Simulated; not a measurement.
# Ag: a test of stability by relaxation and further scans, part 3 of 4

This session takes Ag and sets out to disturb the structure and relax it again and break the symmetry and see whether a relaxation comes back.

DFT PBE, scalar-relativistic, plane waves, PAW. Earlier steps stand in the parts before.

## 12. Changing settings: xc rpbe

Input file input.yaml:

```yaml
crystal:
  lattice:
    - [0.0, -2.0735956994, -2.0735956994]
    - [-2.0735956994, 0.0, -2.0735956994]
    - [2.0735956994, 2.0735956994, -4.1471913988]
  atoms:
    - { symbol: Ag, position: [0.5, 0.5, 0.5] }
    - { symbol: Ag, position: [0.0, 0.0, 0.0] }
basis:
  ecutwfc: 420
kpoints:
  mp_grid: { grid: [12, 12, 14] }
hamiltonian:
  xc: rpbe
scf:
  occupations: { method: gaussian, width: 0.15 }
output:
  forces: true
  eigenvalues: true
  stress: true
```

Run with:

```console
$ dft run input.yaml --threads 1 --pin off --max-ram 2560MiB --backend cpu --events-out ev --progress --plain --runs-dir out
```

Output (excerpt; [...] marks lines left out):

```text
Warning: crystal.symmetry: narrowed to the stabiliser of the k-point mesh — unitary ops 24 → 8; excluded 16 operations that carry a point of the 12×12×14 mesh (shift [0, 0, 0]) off the mesh (the run samples exactly the mesh kpoints.mp_grid names, as under crystal.symmetry.detect: false, [...]
Warning: RAYON_NUM_THREADS=1 ignored (pool sized by the plan → 1); use --threads N
[...]
Pseudopotentials: kind: paw
Pseudopotential: Ag, paw, valence charge 19, recommended cutoff 420 eV (normal), Ag.paw
Functional definition: RPBE
[...]
Crystal: 2 atoms, lattice volume = 35.664 Å³
[...]
SCF converged after 6 iterations
Free energy (F): -15197.065522 eV
[...]
E sigma→0 (E₀):  -15197.062250 eV
Entropy (-TS):   -0.006544 eV (-3.272 meV/atom)
Fermi energy:    16.505752 eV
[...]
--- Forces (eV/Å), atoms counted from 1 ---
  atom   1  Ag     0.00000000     0.00000000     0.00000000
  atom   2  Ag     0.00000000     0.00000000     0.00000000
[...]
--- Stress (GPa, compression-positive) ---
        3.951553      -0.384654       0.318001
       -0.384654       3.951553       0.318001
        0.318001       0.318001       4.081137
  P = ⅓ Tr σ = 3.9947 GPa (39.947 kbar)
--- Band table (eV; the first three rows and the last of 554) ---
[... band rows left out ...]
[...]
```

It took 5.4 s on 1 thread of AMD EPYC 9R45 (Zen 5), shared host; peak memory 0.62 GiB.

| run | ending | energy change | pressure (GPa) | gap (eV) | force (eV/Å) | cycles | time |
| --- | --- | --- | --- | --- | --- | --- | --- |
| step 11 | converged | - | 0.1 | 0.00 | 0.00 | 6 | 7.6 s |
| variant | converged | not comparable | 4.0 | 0.00 | 0.00 | 6 | 5.4 s |

A change of functional puts the total energy on another scale; the pressure goes from 0.1 to 4.0 GPa. At this fixed cell a higher pressure means that this functional prefers a larger volume than the reference.

## 13. The disturbance

A zone-boundary wave of random shape, sigma 0.05 Å. Displacements in the unstrained cell, with the mean shift removed:

| atom | ux (Å) | uy (Å) | uz (Å) |
| --- | --- | --- | --- |
| Ag1 | 0.056 | -0.129 | 0.024 |
| Ag2 | -0.056 | 0.129 | -0.024 |

## 14. Single point of the disturbed structure

Input file input.yaml:

```yaml
crystal:
  lattice:
    - [0.0, -2.0735956994, -2.0735956994]
    - [-2.0735956994, 0.0, -2.0735956994]
    - [2.0735956994, 2.0735956994, -4.1471913988]
  atoms:
    - { symbol: Ag, position: [0.5504193472, 0.4613653251, 0.4884336432] }
    - { symbol: Ag, position: [-0.0504193472, 0.0386346749, 0.0115663568] }
basis:
  ecutwfc: 420
kpoints:
  mp_grid: { grid: [12, 12, 14] }
hamiltonian:
  xc: pbe
scf:
  occupations: { method: gaussian, width: 0.15 }
output:
  forces: true
  stress: true
  eigenvalues: true
  write_density: true
  write_potential: true
  elf: true
  volumetric_format: npy
```

Run with:

```console
$ dft run input.yaml --threads 1 --pin off --max-ram 2560MiB --backend cpu --events-out ev --progress --plain --runs-dir out
```

Output (excerpt; [...] marks lines left out):

```text
Warning: RAYON_NUM_THREADS=1 ignored (pool sized by the plan → 1); use --threads N
[...]
[... 3 set-up lines as earlier in the session ...]
[...]
Crystal: 2 atoms, lattice volume = 35.664 Å³
Basis set: ecut = 420 eV, 683 PW (Γ), exchange–correlation on 40×40×72 points (8 copies of the dense FFT grid, shifted against one another)
[...]
Entropy (-TS):   -0.006502 eV (-3.251 meV/atom)
Fermi energy:    16.356763 eV
[...]
--- Forces (eV/Å), atoms counted from 1 ---
  atom   1  Ag     0.15981829     0.54644030    -0.37158086
  atom   2  Ag    -0.15981829    -0.54644030     0.37158086
[...]
--- Stress (GPa, compression-positive) ---
        0.536680       0.085666       0.207132
        0.085666       1.243986      -1.348123
        0.207132      -1.348123       2.281770
  P = ⅓ Tr σ = 1.3541 GPa (13.541 kbar)
--- Band table (eV; the first three rows and the last of 1012) ---
[... band rows left out ...]
[...]
```

Wall time 15 s (1 thread of AMD EPYC 9R45 (Zen 5), shared host); peak memory 0.84 GiB.

Density in a lattice plane of the grid's cell (edges 2.93 and 5.08 Å, at 0.039 of the third edge), which holds Ag.

Ten even steps from '0' (0.12 e/Å³) to '9' (19.63 e/Å³):
```
75310000000246
33100000000013
10000000000000
00000000000000
00000000000000
00000000000000
00000000000000
00000000000000
00000000000000
00000000000000
00000000000000
00000000000000
00000000000000
00000000000000
00000000000000
00000000000000
10000000000111
42000000001345
74200000002478
96310000001479
```
Columns run along the first of these edges and rows up along the second, over one cell in 14 and 20 even steps from the bottom left corner. Atoms in the plane (fractional): Ag at (0.95, 0.01).

ELF in the same plane.

Values, 12 rows by 6 columns:
```
0.64 0.50 0.21 0.16 0.23 0.51
0.35 0.30 0.17 0.17 0.17 0.24
0.17 0.17 0.16 0.16 0.16 0.16
0.17 0.18 0.17 0.16 0.17 0.17
0.17 0.18 0.17 0.17 0.22 0.20
0.16 0.17 0.17 0.17 0.22 0.22
0.17 0.16 0.17 0.17 0.18 0.19
0.18 0.17 0.17 0.17 0.18 0.18
0.18 0.17 0.17 0.17 0.18 0.20
0.38 0.20 0.16 0.17 0.29 0.43
0.66 0.40 0.17 0.17 0.41 0.66
0.83 0.54 0.20 0.16 0.38 0.70
```
Columns run along the first of these edges and rows up along the second, over one cell in 6 and 12 even steps from the bottom left corner. Atoms in the plane (fractional): Ag at (0.95, 0.01).

Both are smooth fields of the valence electrons: close to the nuclei they are not physical.

## 15. Relaxation of the disturbed structure

Changes to input.yaml since step 14:

```diff
@@ -24 +24,5 @@
   volumetric_format: npy
+relax:
+  adjacent_minimum: "off"
+  f_tol: 0.01
+  max_steps: 80
```

Run with:

```console
$ dft run input.yaml --threads 1 --pin off --max-ram 2560MiB --backend cpu --events-out ev --progress --plain --runs-dir out
```

Output:

```text
Warning: output.stress: scf.convergence.dr2_threshold = 1e-7 eV (the SCF's general default) is looser than the 2e-10 eV advised for a printed stress (1e-10 eV for each atom of the cell: 2). What an SCF threshold leaves in a stress goes as its square root, and in the free energy as the threshold itself, and one threshold admits the most on a small cell: of the crystals measured, under no hybrid functional and no lock of the moments, on runs that ended without the residual-converged pass, on stresses that held no estimate of that error, the worst erred by over 100 MPa in a component at 1e-7 eV an atom and by under 5 at 1e-10. Every solve of this run answers to scf.convergence.dr2_threshold, and the tensor of one is reported: a single SCF on the reported geometry and on this run's grids (its basis.xc_grid and basis.ecutrho_ratio typed), with scf.convergence.dr2_threshold at 2e-10 eV or tighter, prints it and tightens no other solve. Else set scf.convergence.dr2_threshold to 2e-10 eV or tighter. The threshold is an SCF's pass mark: one that does not reach it within its budget of iterations ends unconverged, or closes short of it on a stop that the run arms, and scf.convergence.dr2_threshold's page says what that costs each kind of run
Warning: RAYON_NUM_THREADS=1 ignored (pool sized by the plan → 1); use --threads N
[... 8 set-up lines as earlier in the session ...]
Crystal: 2 atoms, lattice volume = 35.664 Å³
Basis set: ecut = 420 eV, 683 PW (Γ), exchange–correlation on 40×40×72 points (8 copies of the dense FFT grid, shifted against one another)
Bands: 23, of which v1, the nominal top of the filled ones, is band 19 counted from 1 (18 counted from 0)
[... 1 set-up line as earlier in the session ...]
Space group: P-1 (ITA 2), of the structure as read, at distance tolerance 3.3e-5 Å
k-points: 1012 of 2016
[... 6 set-up lines as earlier in the session ...]
SCF iter   1: F=—  HF=-15181.038301 eV  |F-HF|=—  |Δ(HF+E_count)|=         —  Δρ=1.02e-3  dr2=1.39e-4  ethr=1.77e-3  ⟨swp⟩=4.4  Hψ=83894  notcnv=0
preconditioner: auto → Kerker (q_TF=auto, 2.757 Å⁻¹)  [metal: Δε(μ)=0.003 eV  Ē_g=11.042 eV  σ=0.150 eV  W_gap=0.01  n_scr=16 (ndim 8)  ℏωp=29.2 eV  f_vac=0.000  D(μ)=0.58/eV (n_scr^D=2)]
SCF iter   2: F=—  HF=-15181.039051 eV  |F-HF|=—  |Δ(HF+E_count)|=   7.51e-4  Δρ=5.99e-4  dr2=6.35e-5  ethr=3.67e-7  ⟨swp⟩=2.6  Hψ=52431  notcnv=0
SCF iter   3: F=—  HF=-15181.039126 eV  |F-HF|=—  |Δ(HF+E_count)|=   7.50e-5  Δρ=7.62e-5  dr2=2.74e-6  ethr=1.67e-7  ⟨swp⟩=2.0  Hψ=34241  notcnv=0
iter 4 did not close the SCF: its close was put off for the readings that it lacked (scf_convergence_deferred on its scf_iter line)
SCF iter   4: F=-15181.039126 eV  HF=-15181.039126 eV  |F-HF|=1.27e-7  |Δ(HF+E_count)|=   2.26e-7  Δρ=3.69e-5  dr2=5.82e-7  ethr=7.22e-9  ⟨swp⟩=2.2  Hψ=34457  notcnv=0
iter 5 did not close the SCF: its close was put off for the readings that it lacked (scf_convergence_deferred on its scf_iter line)
SCF iter   5: F=-15181.039126 eV  HF=-15181.039126 eV  |F-HF|=3.79e-8  |Δ(HF+E_count)|=   7.43e-8  Δρ=1.10e-5  dr2=6.74e-8  ethr=1.53e-9  ⟨swp⟩=2.6  Hψ=34731  notcnv=0
SCF iter   6: F=-15181.039126 eV  HF=-15181.039126 eV  |F-HF|=7.82e-10  |Δ(HF+E_count)|=   6.55e-9  Δρ=3.21e-6  dr2=3.84e-9  ethr=1.77e-10  ⟨swp⟩=5.4  Hψ=126324  notcnv=0
SCF 1 converged in 6 iterations: F = -15181.039126 eV  dr2 = 3.84e-9
relax step   1: F+E_penalty+E_count = -15181.03912621 eV  Δ(F+E_penalty+E_count) = +0.000e0 eV  max|allowed force component| = 5.464e-1 eV/Å  Δτ_max = 0.0000 Å  (6 SCF iters, dr2 threshold 2.50e-6 eV, accepted)
[... 2 set-up lines as earlier in the session ...]
iter 1 solved again at ethr=6.33e-5 eV; its pass at ethr=3.10e-3 eV (dr2=2.41e-2 eV) is discarded
SCF iter   1: F=—  HF=-15181.101320 eV  |F-HF|=—  |Δ(HF+E_count)|=         —  Δρ=8.50e-3  dr2=2.46e-2  ethr=6.33e-5  ⟨swp⟩=1.0  Hψ=110983  notcnv=0  defer=123
preconditioner: auto → Kerker (q_TF=auto, 2.757 Å⁻¹)  [metal: Δε(μ)=0.007 eV  Ē_g=11.022 eV  σ=0.150 eV  W_gap=0.03  n_scr=16 (ndim 8)  ℏωp=29.2 eV  f_vac=0.000  D(μ)=0.58/eV (n_scr^D=2)]
SCF iter   2: F=—  HF=-15181.096266 eV  |F-HF|=—  |Δ(HF+E_count)|=   5.05e-3  Δρ=5.15e-3  dr2=9.65e-3  ethr=6.33e-5  ⟨swp⟩=1.0  Hψ=23117  notcnv=0  defer=123
SCF iter   3: F=—  HF=-15181.093856 eV  |F-HF|=—  |Δ(HF+E_count)|=   2.41e-3  Δρ=1.09e-3  dr2=5.31e-4  ethr=2.54e-5  ⟨swp⟩=2.0  Hψ=34226  notcnv=0  defer=123
SCF iter   4: F=—  HF=-15181.093824 eV  |F-HF|=—  |Δ(HF+E_count)|=   3.13e-5  Δρ=4.49e-4  dr2=1.06e-4  ethr=1.40e-6  ⟨swp⟩=2.7  Hψ=39867  notcnv=0  defer=122
SCF iter   5: F=—  HF=-15181.093805 eV  |F-HF|=—  |Δ(HF+E_count)|=   1.91e-5  Δρ=1.66e-4  dr2=1.78e-5  ethr=4.91e-8  ⟨swp⟩=8.7  Hψ=171789  notcnv=0
SCF iter   6: F=-15181.093802 eV  HF=-15181.093803 eV  |F-HF|=5.63e-7  |Δ(HF+E_count)|=   2.76e-6  Δρ=5.42e-5  dr2=1.24e-6  ethr=4.68e-8  ⟨swp⟩=10.0  Hψ=172442  notcnv=0
SCF 2 converged in 6 iterations: F = -15181.093802 eV  dr2 = 1.24e-6
  Residual-converged pass: ⟨swp⟩=1.0  Hψ=27327  notcnv=0  max |occ|·‖R‖ = 7.1e-9 eV (tolerance 1.0e-8 eV)  dr2=1.24e-6  dr2_onsite=1.20e-7  max |Δocc| = 4.4e-10
relax step   2: F+E_penalty+E_count = -15181.09380204 eV  Δ(F+E_penalty+E_count) = -5.468e-2 eV  max|allowed force component| = 2.435e-1 eV/Å  Δτ_max = 0.1401 Å  (6 SCF iters, dr2 threshold 1.87e-5 eV, accepted)
SCF iter   1: F=—  HF=-15181.107244 eV  |F-HF|=—  |Δ(HF+E_count)|=         —  Δρ=2.34e-3  dr2=1.69e-3  ethr=5.98e-5  ⟨swp⟩=4.0  Hψ=68090  notcnv=0  defer=87
preconditioner: auto → Kerker (q_TF=auto, 2.757 Å⁻¹)  [metal: Δε(μ)=0.009 eV  Ē_g=11.031 eV  σ=0.150 eV  W_gap=0.03  n_scr=16 (ndim 8)  ℏωp=29.2 eV  f_vac=0.000  D(μ)=0.59/eV (n_scr^D=2)]
SCF iter   2: F=—  HF=-15181.106977 eV  |F-HF|=—  |Δ(HF+E_count)|=   2.67e-4  Δρ=1.45e-3  dr2=7.40e-4  ethr=4.44e-6  ⟨swp⟩=1.0  Hψ=31374  notcnv=0  defer=87
SCF iter   3: F=—  HF=-15181.106849 eV  |F-HF|=—  |Δ(HF+E_count)|=   1.28e-4  Δρ=5.80e-4  dr2=1.34e-4  ethr=1.95e-6  ⟨swp⟩=2.0  Hψ=34179  notcnv=0  defer=87
SCF iter   4: F=—  HF=-15181.106828 eV  |F-HF|=—  |Δ(HF+E_count)|=   2.08e-5  Δρ=1.98e-4  dr2=3.12e-5  ethr=3.53e-7  ⟨swp⟩=2.8  Hψ=42344  notcnv=0  defer=87
SCF iter   5: F=-15181.106821 eV  HF=-15181.106822 eV  |F-HF|=1.63e-6  |Δ(HF+E_count)|=   5.32e-6  Δρ=7.12e-5  dr2=2.76e-6  ethr=9.75e-9  ⟨swp⟩=7.9  Hψ=159160  notcnv=0
SCF 3 converged in 5 iterations: F = -15181.106821 eV  dr2 = 2.76e-6
relax step   3: F+E_penalty+E_count = -15181.10682077 eV  Δ(F+E_penalty+E_count) = -1.302e-2 eV  max|allowed force component| = 4.007e-3 eV/Å  Δτ_max = 0.0426 Å  (5 SCF iters, dr2 threshold 3.71e-6 eV, accepted)
iter 1 solved again at ethr=7.26e-9 eV; its pass at ethr=3.10e-3 eV (dr2=2.76e-6 eV) is discarded
SCF iter   1: F=—  HF=-15181.106825 eV  |F-HF|=—  |Δ(HF+E_count)|=         —  Δρ=7.12e-5  dr2=2.76e-6  ethr=7.26e-9  ⟨swp⟩=1.0  Hψ=70844  notcnv=0
preconditioner: auto → Kerker (q_TF=auto, 2.757 Å⁻¹)  [metal: Δε(μ)=0.009 eV  Ē_g=11.032 eV  σ=0.150 eV  W_gap=0.03  n_scr=16 (ndim 8)  ℏωp=29.2 eV  f_vac=0.000  D(μ)=0.59/eV (n_scr^D=2)]
SCF iter   2: F=—  HF=-15181.106822 eV  |F-HF|=—  |Δ(HF+E_count)|=   3.29e-6  Δρ=3.94e-5  dr2=1.30e-6  ethr=7.26e-9  ⟨swp⟩=1.0  Hψ=23117  notcnv=0
SCF iter   3: F=—  HF=-15181.106822 eV  |F-HF|=—  |Δ(HF+E_count)|=   2.05e-7  Δρ=1.46e-5  dr2=2.37e-7  ethr=3.43e-9  ⟨swp⟩=1.2  Hψ=23363  notcnv=0
SCF iter   4: F=-15181.106822 eV  HF=-15181.106822 eV  |F-HF|=4.60e-9  |Δ(HF+E_count)|=   3.72e-8  Δρ=5.29e-6  dr2=8.99e-9  ethr=2.63e-10  ⟨swp⟩=7.4  Hψ=124117  notcnv=0
SCF 4 converged in 4 iterations: F = -15181.106822 eV  dr2 = 8.99e-9
relax step   4: F+E_penalty+E_count = -15181.10682194 eV  Δ(F+E_penalty+E_count) = -1.174e-6 eV  max|allowed force component| = 3.839e-3 eV/Å  Δτ_max = 0.0000 Å  (4 SCF iters, accepted)
SCF converged after 4 iterations
Free energy (F): -15181.106822 eV
Harris-Foulkes:  -15181.106822 eV  (|F-HF|=4.60e-9)
Internal energy: -15181.100232 eV  (E = F + TS)
E sigma→0 (E₀):  -15181.103527 eV
Entropy (-TS):   -0.006590 eV (-3.295 meV/atom)
Fermi energy:    16.350676 eV
--- Per-component energies (eV) ---
  E_band       = -501.029025
  E_kinetic    = 1053.990873
  E_local      = -4526.998692  (includes V_loc(G=0)·N_el)
  E_nonlocal   = 160.094982
  E_hartree    = 2052.182740
  E_xc         = -369.455936
  E_vxc        = -469.407631  (∫ρ·V_xc dr)
  E_paw        = -7804.047745  (= ΣΔE_a)
  E_vpaw       = -823.069255  (= ΣTr[D̂ρ^β])
  E_aug_tail   = 0.000657  (compensation charges beyond the density's cutoff)
  E_ewald      = -5746.867111
  E_smearing   = -0.006590  (= −TS)
  E_closure    = -0.000000  (closes the sum)
  Σ components = -15181.106822   (vs F -15181.106822, Δ=0.00e0)
--- Forces (eV/Å), atoms counted from 1 ---
  atom   1  Ag    -0.00383873    -0.00005580     0.00067823
  atom   2  Ag     0.00383873     0.00005580    -0.00067823
  max |Σ_I F_I| component: 0.00e0 eV/Å
--- Stress (GPa, compression-positive) ---
        0.061908      -0.385105       0.319824
       -0.385105       0.061982       0.319858
        0.319824       0.319858       0.184673
  P = ⅓ Tr σ = 0.1029 GPa (1.029 kbar)
--- Band table (eV; the first three rows and the last of 1012) ---
  k-point 0: bands = ["-75.4782", "-75.4645", "-39.0238", "-38.9029", "-38.9029", "-38.8869", "-38.8819", "-38.8819", "8.9120", "10.2564", "11.7258", "11.7260", "11.7411", "11.7437", "11.7442", "12.7021", "12.7025", "13.4397", "13.4401", "16.0790", "19.7383", "31.4234", "32.1628"]
  k-point 1: bands = ["-75.4781", "-75.4647", "-39.0221", "-38.9027", "-38.9026", "-38.8887", "-38.8822", "-38.8821", "8.9509", "10.2639", "11.7320", "11.7326", "11.7328", "11.7543", "11.7549", "12.6979", "12.6983", "13.4211", "13.4214", "15.7958", "20.0861", "31.4581", "32.1708"]
  k-point 2: bands = ["-75.4776", "-75.4652", "-39.0171", "-38.9019", "-38.9018", "-38.8937", "-38.8830", "-38.8829", "9.0658", "10.2854", "11.7082", "11.7519", "11.7521", "11.7847", "11.7852", "12.6870", "12.6874", "13.3668", "13.3671", "15.1509", "20.9250", "31.5606", "32.1539"]
  k-point 1011: bands = ["-75.4623", "-75.4622", "-38.9964", "-38.9964", "-38.9435", "-38.9433", "-38.9189", "-38.9189", "10.7028", "10.7036", "11.2325", "11.2327", "12.1991", "12.2004", "12.5195", "12.5207", "13.4961", "13.4969", "17.3356", "17.3388", "22.2631", "22.2724", "27.2131"]
--- Relaxed structure (4 steps of the walk, 4 accepted, 0 SCFs on fresh bases) ---
  F+E_penalty+E_count = -15181.10682194 eV   max|allowed force component| = 3.839e-3 eV/Å
  atoms:
    - { symbol: Ag, position: [0.5003336275333774, 0.49942649523029853, 0.5000550337874089] }
    - { symbol: Ag, position: [-0.00033362753337742656, 0.000573504769701448, -5.503378740892159e-5] }
```

It took 54 s on 1 thread of AMD EPYC 9R45 (Zen 5), shared host; peak memory 0.91 GiB.

Step by step:

```csv
step,E - E(step 1) (eV/cell),largest force component (eV/Å)
1,0.0000,0.5464
2,-0.0547,0.2435
3,-0.0677,0.0040
4,-0.0677,0.0038
```

Step 1 is the start.

Density in a lattice plane of the grid's cell (edges 2.93 and 5.08 Å, at 0.001 of the third edge), which holds Ag.

Ten even steps from '0' (0.12 e/Å³) to '9' (21.07 e/Å³):
```
77520000000136
44310000000012
11100000000000
00000000000000
00000000000000
00000000000000
00000000000000
00000000000000
00000000000000
00000000000000
00000000000000
00000000000000
00000000000000
00000000000000
00000000000000
00000000000000
10000000000011
42100000000134
76310000000257
98520000000258
```
Columns run along the first of these edges and rows up along the second, over one cell in 14 and 20 even steps from the bottom left corner. Atoms in the plane (fractional): Ag at (1.00, 1.00).

ELF in the same plane.

Values, 12 rows by 6 columns:
```
0.67 0.59 0.30 0.16 0.19 0.47
0.38 0.37 0.21 0.17 0.17 0.22
0.18 0.18 0.17 0.16 0.16 0.16
0.18 0.18 0.18 0.17 0.16 0.17
0.17 0.18 0.17 0.16 0.17 0.16
0.16 0.17 0.17 0.16 0.17 0.17
0.17 0.16 0.17 0.16 0.17 0.18
0.18 0.17 0.16 0.17 0.18 0.18
0.18 0.16 0.16 0.16 0.17 0.18
0.38 0.22 0.17 0.17 0.21 0.37
0.67 0.46 0.18 0.16 0.30 0.59
0.87 0.63 0.28 0.16 0.28 0.63
```
Columns run along the first of these edges and rows up along the second, over one cell in 6 and 12 even steps from the bottom left corner. Atoms in the plane (fractional): Ag at (1.00, 1.00).

Both are smooth fields of the valence electrons: close to the nuclei they are not physical.

## 16. Breaking the symmetry

Cell sheared at random, sigma 0.03. Displacements in the unstrained cell, with the mean shift removed:

| atom | ux (Å) | uy (Å) | uz (Å) |
| --- | --- | --- | --- |
| Ag1 | 0.000 | 0.000 | 0.000 |

Strain (xx, yy, zz, yz, xz, xy; engineering shear): (0.0247, -0.0036, -0.0211, -0.0574, -0.0253, -0.0125).

## 17. Single point of the disturbed structure

Input file input.yaml:

```yaml
crystal:
  lattice:
    - [-0.0391913105, 2.0066735405, 1.9702982075]
    - [2.0985427465, -0.0725019219, 2.0036088189]
    - [2.1117856899, 2.0532270954, -0.0857448653]
  atoms:
    - { symbol: Ag, position: [0.0, 0.0, 0.0] }
basis:
  ecutwfc: 420
kpoints:
  mp_grid: { grid: [14, 14, 14] }
hamiltonian:
  xc: pbe
scf:
  occupations: { method: gaussian, width: 0.15 }
output:
  forces: true
  stress: true
  eigenvalues: true
```

Run with:

```console
$ dft run input.yaml --threads 1 --pin off --max-ram 2560MiB --backend cpu --events-out ev --progress --plain --runs-dir out
```

Output (excerpt; [...] marks lines left out):

```text
Warning: RAYON_NUM_THREADS=1 ignored (pool sized by the plan → 1); use --threads N
[...]
[... 3 set-up lines as earlier in the session ...]
[...]
Crystal: 1 atoms, lattice volume = 17.804 Å³
Basis set: ecut = 420 eV, 335 PW (Γ), exchange–correlation on 40×40×40 points (8 copies of the dense FFT grid, shifted against one another)
[...]
--- Forces (eV/Å), atoms counted from 1 ---
  atom   1  Ag     0.00000000     0.00000000     0.00000000
[...]
--- Stress (GPa, compression-positive) ---
       -0.408139       0.297746       1.002104
        0.297746       0.992678       2.634589
        1.002104       2.634589       1.344674
  P = ⅓ Tr σ = 0.6431 GPa (6.431 kbar)
--- Band table (eV; the first three rows and the last of 1376) ---
  k-point 0: bands = ["-75.4539", "-38.8581", "-38.8573", "-38.8557", "8.9340", "11.5462", "11.6601", "12.0525", "12.6365", "12.8660", "32.0712", "34.6883", "35.2570", "36.8868"]
[...]
```

Wall time 5.8 s (1 thread of AMD EPYC 9R45 (Zen 5), shared host); peak memory 0.62 GiB.

[end of part 3 of 4]
